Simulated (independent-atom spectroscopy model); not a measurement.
**CeClO: what X-rays and electrons would show**

Ahead of a measurement on CeClO, estimate its photoelectron survey, its thin-foil X-ray spectrum, its electron mean free paths and its attenuation of X-rays.

Program: independent-atom spectroscopy model, version 2. Model: independent atoms, textbook formulas over atomic cross sections; no chemical shifts or fine structure; level and line energies, yields and scattering factors come from tables. All values are calculated, but those marked as tabulated.

**1. Composition and density**

```
formula          : CeClO
density          : 5.559 g/cm³ (from a measured cell)
molar mass       : 191.57 g/mol
atoms per volume : 52.4 per nm³
```

| element | atoms (%) | mass (%) |
| --- | --- | --- |
| Ce | 33.3 | 73.1 |
| Cl | 33.3 | 18.5 |
| O | 33.3 | 8.4 |

**2. Core-level photoelectron peaks**

Model: photoelectron survey: area = atoms x Dirac-Hartree-Slater cross section x dipole angular factor (unpolarised) x TPP-2M path with the stated gap; tabulated elemental binding energies, no chemical shifts, flat transmission; full shells over 14 eV, above 150 eV kinetic energy and 1 percent.

Given to the script:

```json
{
  "elements": ["Ce", "Cl", "O"],
  "counts": [1, 1, 1],
  "density": 5.559,
  "photon_energy": 2984.3,
  "source_analyser_angle": 60,
  "valence_electrons": 22,
  "tpp_gap_parameter": 0.0
}
```

Units: density in g/cm³, photon_energy in eV, source_analyser_angle in degrees, tpp_gap_parameter in eV.

The script writes no log. Its result record:

```text
{
  "status": "converged",
  "peak_element": ["Ce", "Cl", "Ce", "Ce", "Ce", "Cl", "Cl", "Ce", "Ce", "Cl", "Ce", "O", "Ce", "Ce", "Ce", "Ce", "Ce", "Cl"],
  "peak_orbital": ["5p3/2", "3s", "5p1/2", "5s", "4d", "2p3/2", "2p1/2", "4p3/2", "4p1/2", "2s", "4s", "1s", "3d5/2", "3d3/2", "3p3/2", "3p1/2", "3s", "1s"],
  "peak_binding [eV]": [17.0, 18.0, 19.8, 37.8, 109.0, 200.0, 202.0, 206.5, 223.2, 270.0, 291.0, 532.0, 883.8, 902.4, 1187.0, 1274.0, 1436.0, 2822.0],
  "peak_area [% of strongest]": [4.0879, 1.2839, 2.1971, 2.3667, 35.718, 4.8853, 2.5213, 25.426, 13.258, 11.339, 11.699, 11.936, 100.0, 70.452, 84.493, 41.462, 29.283, 26.894]
}
```

With kinetic energies (work function left out):

| peak | binding (eV) | kinetic (eV) | area (%) |
| --- | --- | --- | --- |
| Ce 5p3/2 | 17.0 | 2967.3 | 4.09 |
| Cl 3s | 18.0 | 2966.3 | 1.28 |
| Ce 5p1/2 | 19.8 | 2964.5 | 2.20 |
| Ce 5s | 37.8 | 2946.5 | 2.37 |
| Ce 4d | 109.0 | 2875.3 | 35.7 |
| Cl 2p3/2 | 200.0 | 2784.3 | 4.89 |
| Cl 2p1/2 | 202.0 | 2782.3 | 2.52 |
| Ce 4p3/2 | 206.5 | 2777.8 | 25.4 |
| Ce 4p1/2 | 223.2 | 2761.1 | 13.3 |
| Cl 2s | 270.0 | 2714.3 | 11.3 |
| Ce 4s | 291.0 | 2693.3 | 11.7 |
| O 1s | 532.0 | 2452.3 | 11.9 |
| Ce 3d5/2 | 883.8 | 2100.5 | 100 |
| Ce 3d3/2 | 902.4 | 2081.9 | 70.5 |
| Ce 3p3/2 | 1187.0 | 1797.3 | 84.5 |
| Ce 3p1/2 | 1274.0 | 1710.3 | 41.5 |
| Ce 3s | 1436.0 | 1548.3 | 29.3 |
| Cl 1s | 2822.0 | 162.3 | 26.9 |

Spectrum (XPS); heights are relative areas.

```
Ce 5p3/2 17.00      4.09 #
   Cl 3s 18.00      1.28 
Ce 5p1/2 19.80      2.20 #
   Ce 5s 37.80      2.37 #
   Ce 4d 109.0      35.7 ###########
Cl 2p3/2 200.0      4.89 ##
Cl 2p1/2 202.0      2.52 #
Ce 4p3/2 206.5      25.4 ########
Ce 4p1/2 223.2      13.3 ####
   Cl 2s 270.0      11.3 ####
   Ce 4s 291.0      11.7 ####
    O 1s 532.0      11.9 ####
Ce 3d5/2 883.8       100 ################################
Ce 3d3/2 902.4      70.5 #######################
 Ce 3p3/2 1187      84.5 ###########################
 Ce 3p1/2 1274      41.5 #############
    Ce 3s 1436      29.3 #########
    Cl 1s 2822      26.9 #########
```
(% of the strongest)

**3. X-ray lines from a thin foil**

Model: thin-foil X-ray emission: photons = atoms x relativistic binary-encounter-Bethe cross section (averaged denominator) with Coster-Kronig feeding x tabulated yield and branching; no absorption or detector response; main K, L (from Ca) and M (from Gd) lines over 0.5 percent, close pairs merged.

Given to the script:

```json
{
  "elements": ["Ce", "Cl", "O"],
  "counts": [1, 1, 1],
  "density": 5.559,
  "beam_energy": 200.0,
  "range_end": 20
}
```

Units: density in g/cm³, beam_energy in keV, range_end in keV.

The script writes no log. Its result record:

```text
{
  "status": "converged",
  "line_element": ["O", "Cl", "Cl", "Ce", "Ce", "Ce", "Ce", "Ce", "Ce", "Ce", "Ce", "Ce", "Ce"],
  "line_name": ["Ka1+2", "Ka1+2", "Kb1+3", "Ll", "Ln", "La1+2", "Lb1", "Lb4", "Lb3", "Lb6", "Lb2+15", "Lg1", "Lg2+3"],
  "line_energy [keV]": [0.5249, 2.6219, 2.8156, 4.2888, 4.7296, 4.8383, 5.2629, 5.276, 5.3634, 5.4338, 5.6134, 6.0542, 6.3353],
  "line_intensity [% of strongest]": [53.571, 100.0, 8.0719, 3.8534, 1.1971, 98.438, 43.543, 6.6336, 10.078, 0.87738, 15.936, 7.2269, 3.9027]
}
```

Spectrum (EDX), without widths or background.

```
 O Kα1+2 0.5249      53.6 #################
 Cl Kα1+2 2.622       100 ################################
 Cl Kβ1+3 2.816      8.07 ###
    Ce Lℓ 4.289      3.85 #
    Ce Lη 4.730      1.20 
 Ce Lα1+2 4.838      98.4 ################################
   Ce Lβ1 5.263      43.5 ##############
   Ce Lβ4 5.276      6.63 ##
   Ce Lβ3 5.363      10.1 ###
   Ce Lβ6 5.434     0.877 
Ce Lβ2+15 5.613      15.9 #####
   Ce Lγ1 6.054      7.23 ##
 Ce Lγ2+3 6.335      3.90 #
```
(% of the strongest)

**4. How far electrons travel**

Model: electron mean free paths: inelastic by TPP-2M with the stated gap parameter, elastic and transport from Dirac partial-wave cross sections of free atoms, attenuation length as the inelastic path times 1 - 0.738 albedo.

Given to the script:

```json
{
  "elements": ["Ce", "Cl", "O"],
  "counts": [1, 1, 1],
  "density": 5.559,
  "electron_energy": [100.0, 149.0, 300.0, 1000.0, 1200.0, 2000.0, 2750.0, 3000.0],
  "valence_electrons": 22,
  "tpp_gap_parameter": 0.0
}
```

Units: density in g/cm³, electron_energy in eV, tpp_gap_parameter in eV.

The script writes no log. Its result record:

```text
{
  "status": "converged",
  "inelastic [nm]": [0.49564, 0.56718, 0.82117, 1.8991, 2.1823, 3.2559, 4.2054, 4.5133],
  "elastic [nm]": [0.27358, 0.34675, 0.50951, 0.95881, 1.0663, 1.4429, 1.7578, 1.8549],
  "transport [nm]": [0.90968, 1.1845, 1.8948, 6.4431, 8.0791, 15.506, 23.972, 26.994],
  "albedo": [0.35269, 0.32379, 0.30235, 0.22765, 0.21267, 0.17354, 0.14925, 0.14324],
  "attenuation_length [nm]": [0.36663, 0.43165, 0.63794, 1.58, 1.8398, 2.8389, 3.7422, 4.0362],
  "plasmon_energy [eV]": 23.01
}
```

| energy (eV) | inelastic (nm) | elastic (nm) | transport (nm) | 3 × attenuation length (nm) |
| --- | --- | --- | --- | --- |
| 100.0 | 0.496 | 0.274 | 0.910 | 1.10 |
| 149.0 | 0.567 | 0.347 | 1.18 | 1.29 |
| 300.0 | 0.821 | 0.510 | 1.89 | 1.91 |
| 1000 | 1.90 | 0.959 | 6.44 | 4.74 |
| 1200 | 2.18 | 1.07 | 8.08 | 5.52 |
| 2000 | 3.26 | 1.44 | 15.5 | 8.52 |
| 2750 | 4.21 | 1.76 | 24.0 | 11.2 |
| 3000 | 4.51 | 1.85 | 27.0 | 12.1 |

**5. How far X-rays get**

Model: mass attenuation by the mixture rule over the Elam, Ravel and Sieber tables (photoabsorption, coherent and incoherent scattering); narrow-beam half-value layer.

Given to the script:

```json
{
  "elements": ["Ce", "Cl", "O"],
  "counts": [1, 1, 1],
  "density": 5.559,
  "photon_energy": [17.7, 27.6, 40, 100, 122.1, 141.0, 200, 300, 356, 661.7]
}
```

Units: density in g/cm³, photon_energy in keV.

The script writes no log. Its result record:

```text
{
  "status": "converged",
  "mass_attenuation [cm^2/g]": [35.683, 10.816, 4.0417, 1.8392, 1.1086, 0.78038, 0.35939, 0.17755, 0.14124, 0.079175],
  "half_value_layer [mm]": [0.034943, 0.11528, 0.30851, 0.67797, 1.1247, 1.5978, 3.4694, 7.0228, 8.8285, 15.748],
  "photo_share [%]": [96.092, 92.241, 86.715, 88.552, 83.827, 79.321, 64.177, 42.178, 33.473, 12.729],
  "coherent_share [%]": [3.644, 6.7575, 10.417, 5.1118, 5.9561, 6.5427, 7.5338, 7.1381, 6.4726, 3.4684],
  "incoherent_share [%]": [0.26449, 1.0015, 2.8677, 6.3366, 10.217, 14.136, 28.289, 50.684, 60.054, 83.802]
}
```

Linear coefficient and transmission through 1 mm:

| energy (keV) | μ/ρ (cm²/g) | μ (1/cm) | half-value layer (mm) | through 1 mm |
| --- | --- | --- | --- | --- |
| 17.70 | 35.7 | 198 | 0.0349 | 2.4e-09 |
| 27.60 | 10.8 | 60.1 | 0.115 | 0.0024 |
| 40.00 | 4.04 | 22.5 | 0.309 | 0.11 |
| 100.0 | 1.84 | 10.2 | 0.678 | 0.36 |
| 122.1 | 1.11 | 6.16 | 1.12 | 0.54 |
| 141.0 | 0.780 | 4.34 | 1.60 | 0.65 |
| 200.0 | 0.359 | 2.00 | 3.47 | 0.82 |
| 300.0 | 0.178 | 0.987 | 7.02 | 0.91 |
| 356.0 | 0.141 | 0.785 | 8.83 | 0.92 |
| 661.7 | 0.0792 | 0.440 | 15.7 | 0.96 |

**6. Results**

| quantity | value |
| --- | --- |
| strongest photoelectron peak | Ce 3d5/2, 883.8 eV |
| strongest thin-foil line | Cl Kα1+2, 2.622 keV |
| inelastic path at 1000 eV | 1.90 nm |
| attenuation length there | 1.58 nm |
| free-electron plasmon energy | 23.0 eV |
| half-value layer at 17.70 and 661.7 keV | 0.0349 and 15.7 mm |

In words: The strongest feature of the survey is Ce 3d5/2 at 883.8 eV. With 33 % of the atoms, Ce carries 88 % of the listed signal. Ce 3p3/2 follows closely at 84 %. The 2s peaks of N, O and F are left out. In the thin-foil spectrum the strongest is Cl Kα1+2 at 2.622 keV; Ce gives 54 % of the summed signal with 33 % of the atoms. Ce Lα1+2 follows closely at 98 %. Three attenuation lengths at 1000 eV make 4.7 nm, the depth that gives 95 % of the signal at normal exit. Above that the inelastic path grows about as energy to the power 0.79. With the gap parameter at zero the paths are too short if the compound is an insulator. Compton scattering overtakes photoabsorption between 200.0 and 300.0 keV. Bonding is absent from the model, so shifts and fine structure near edges are missing.
